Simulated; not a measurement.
**Molecular dynamics of Ag5P3H3O12**

input.yaml

```yaml
accuracy: low
crystal:
  lattice:
    - [6.19, 0.0, 0.0]
    - [-3.095, 5.360697, 0.0]
    - [0.0, 0.0, 9.015]
  atoms:
    - { symbol: Ag, position: [0.93610407, 0.08601919, 0.33089538] }
    - { symbol: Ag, position: [0.93217004, 0.83629303, 0.66738576] }
    - { symbol: Ag, position: [0.17993566, 0.08798009, 0.00782854] }
    - { symbol: Ag, position: [0.20583, 0.39722138, 0.66568883] }
    - { symbol: Ag, position: [0.55069278, 0.7750885, 0.00351127] }
    - { symbol: H, position: [0.59866294, 0.2634255, 0.17285458] }
    - { symbol: H, position: [0.7472545, 0.35110589, 0.55733823] }
    - { symbol: H, position: [0.69952906, 0.42880067, 0.83224184] }
    - { symbol: P, position: [0.52999876, 0.53316749, 0.34937973] }
    - { symbol: P, position: [0.50519969, 0.03194359, 0.69026407] }
    - { symbol: P, position: [1.01109015, 0.52348867, 0.00522854] }
    - { symbol: O, position: [0.26923169, 0.38923128, 0.43258579] }
    - { symbol: O, position: [0.58409796, 0.85107592, 0.76722741] }
    - { symbol: O, position: [0.16834747, 0.76861978, 0.09684615] }
    - { symbol: O, position: [0.60184873, 0.76330488, 0.23987375] }
    - { symbol: O, position: [0.11239728, 0.3874036, 0.89866928] }
    - { symbol: O, position: [0.27724401, 0.8688048, 0.59111529] }
    - { symbol: O, position: [0.48255139, 0.31484834, 0.23528042] }
    - { symbol: O, position: [0.75964986, 0.19040759, 0.579015] }
    - { symbol: O, position: [0.84483032, 0.59401512, 0.89730416] }
    - { symbol: O, position: [0.70194351, 0.56046432, 0.48562942] }
    - { symbol: O, position: [0.8560232, 0.31102241, 0.11017862] }
    - { symbol: O, position: [0.45929614, 0.2030087, 0.78682753] }
basis:
  ecutwfc: 420.0
kpoints:
  mp_grid: { grid: [2, 2, 1] }
hamiltonian:
  xc: pbe
  dispersion: d3bj
scf:
  occupations: { method: fermi_dirac, width: 0.05 }
  lower_state_search: "off"
md:
  timestep: 0.5
  n_steps: 80
  ensemble: nvt_nose_hoover
  temperature: 1920.0
  initial_velocities: maxwell_boltzmann
  seed: 564683
  nose_hoover: { tau: 200.0, chain_length: 3 }
```

Command:

```bash
$ dft run input.yaml --threads 1 --pin off --max-ram 3072MiB --backend cpu --events-out ev --progress --plain --runs-dir out
```

It goes on from the last frame of an earlier run, with new velocities.

Output, in part (step lines):

```
md step     0: t =     0.00 fs  T =  1920.0 K  F+E_penalty+E_count = -47077.20119420 eV  E_kin = 5.459942 eV  conserved = -47071.74125184 eV  (14 SCF iters)
[... lines left out ...]
```

The steps, from the saved trajectory:

```csv
time (fs),T (K),potential energy less start (eV),conserved less start (meV/atom)
0.0,1920,0.000,0.00
1.0,1903,0.048,-0.03
2.0,1833,0.249,0.01
3.0,1725,0.556,0.03
4.0,1594,0.928,0.05
5.0,1457,1.318,0.08
6.0,1328,1.686,0.06
7.0,1203,2.043,0.13
8.0,1112,2.304,0.24
9.0,1097,2.347,0.21
10.0,1145,2.207,0.06
11.0,1191,2.074,-0.05
12.0,1193,2.072,0.10
13.0,1224,1.989,0.25
14.0,1332,1.676,-0.02
15.0,1417,1.432,-0.06
16.0,1439,1.372,0.03
17.0,1434,1.392,0.11
18.0,1439,1.377,0.18
19.0,1487,1.244,0.16
20.0,1562,1.028,0.00
21.0,1601,0.916,-0.07
22.0,1586,0.965,0.15
23.0,1606,0.911,0.19
24.0,1675,0.711,-0.04
25.0,1702,0.636,-0.03
26.0,1677,0.711,0.08
27.0,1642,0.813,0.14
28.0,1626,0.858,0.16
29.0,1639,0.824,0.14
30.0,1673,0.727,0.11
31.0,1712,0.618,0.06
32.0,1731,0.564,0.03
33.0,1724,0.589,0.10
34.0,1717,0.612,0.17
35.0,1736,0.556,0.10
36.0,1753,0.508,-0.03
37.0,1713,0.623,-0.08
38.0,1594,0.963,-0.04
39.0,1425,1.449,0.13
40.0,1280,1.864,0.20
```

The run went to its last step. The conserved energy stayed within 0.25 meV per atom of its start (net change 0.2 meV per atom), so the integration is sound. The mean temperature of the second half is 14 % below the set value. A run of 0.04 ps of so small a system gives no equilibrium averages. Limits of this set-up: coarse k mesh, odd electron count without spin, low accuracy level.

Mean squared displacements from the first frame to the last, about the centre of mass: Ag 0.03 Å², H 0.14 Å², P 0.10 Å², O 0.16 Å².

Last frame:

```xyz
23
Lattice="6.1900 0.0000 0.0000 -3.0950 5.3607 0.0000 0.0000 0.0000 9.0150" Properties=species:S:1:pos:R:3
Ag 5.602 0.481 2.986
Ag 3.005 4.479 6.036
Ag 1.001 0.557 -0.035
Ag 0.215 2.256 5.963
Ag 0.994 4.145 0.238
H 3.067 1.880 1.472
H 3.733 2.027 5.250
H 3.028 2.128 7.670
P 1.411 2.858 3.180
P 3.033 -0.009 6.221
P 4.541 2.398 -0.120
O -0.141 2.567 3.518
O 1.095 4.537 7.002
O -1.244 3.687 0.670
O 1.352 4.222 2.466
O -0.402 2.060 8.044
O -1.016 4.664 5.473
O 1.980 1.803 2.190
O 3.829 0.986 5.235
O 3.386 2.939 8.006
O 2.657 3.138 4.248
O 3.784 1.306 0.790
O 2.549 0.982 7.220
```

Time of the run: 16 min on 1 thread of Arm Neoverse N1, on a shared host, peak memory 0.71 GiB.
